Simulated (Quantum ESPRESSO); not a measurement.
## MnPt3 under changes of volume

One of the cells (14.830 Å³/atom); the others are scaled copies at fixed shape and fractional positions:

```
Pt Mn
1.0
     3.90000    0.00000    0.00000
     0.00000    3.90000    0.00000
     0.00000    0.00000    3.90000
Pt Mn
3 1
Cartesian
  1.9500 1.9500 0.0000
  1.9500 0.0000 1.9500
  0.0000 1.9500 1.9500
  0.0000 0.0000 0.0000
```

| Item | Value |
| --- | --- |
| Program | Quantum ESPRESSO 7.5 |
| Functional | LDA |
| Potentials or basis | GBRV 1.5 LDA |
| Cutoff | 612 eV |
| Density cutoff | 4898 eV |
| k mesh | 7 × 7 × 7 |
| Occupations | fermi-dirac, width 0.05 eV |
| Spin | collinear spin, ferromagnetic start |
| Starting moments | [0.0, 0.0, 0.0, 4.0] μB |

```tsv
volume (Å³/atom)	energy over the lowest point (meV/atom)	pressure (GPa)	moment (μB per cell)
13.940	?	?	?
14.237	0.00	-1.7	4.12
14.533	6.95	-7.0	4.14
14.830	23.10	-11.6	4.16
15.126	47.26	-15.6	4.17
15.423	78.43	-19.1	4.17
15.720	115.79	-22.2	4.18
```

Problem. What does the run at 13.940 Å³/atom give?

Solution. Energy over the lowest point 3.37 meV/atom; pressure 4.2 GPa; moment 4.10 μB per cell.

Worked out: A Birch-Murnaghan fit of order 3 (a polynomial in V^(-2/3)) to the other rows has its minimum at 14.18 Å³/atom, just outside them, with B0 = V·E''(V) = 278 GPa and B' = 5.4. It gives 3.54 meV/atom at 13.940 Å³/atom, against the run's 3.37, and -dE/dV = 5.0 GPa, against 4.2. A parabola through the other rows of the moment, of slope 0.0934 μB per Å³/atom there, extrapolates to 4.09 μB, against the run's 4.10.

Energies are extrapolated to zero smearing.

Time and hardware: 7 timed runs behind this (LDA single point; inputs of 4 atoms) took 43 to 60 s of wall time each (median 44 s), on 2 MPI ranks of Intel Xeon Platinum 8259CL (Skylake/Cascade Lake). Launch command: `OMP_NUM_THREADS=1 mpirun -n 2 pw.x -nk 2 -in pw.in > pw.out`. The hosts were shared with other jobs, which can slow a run.
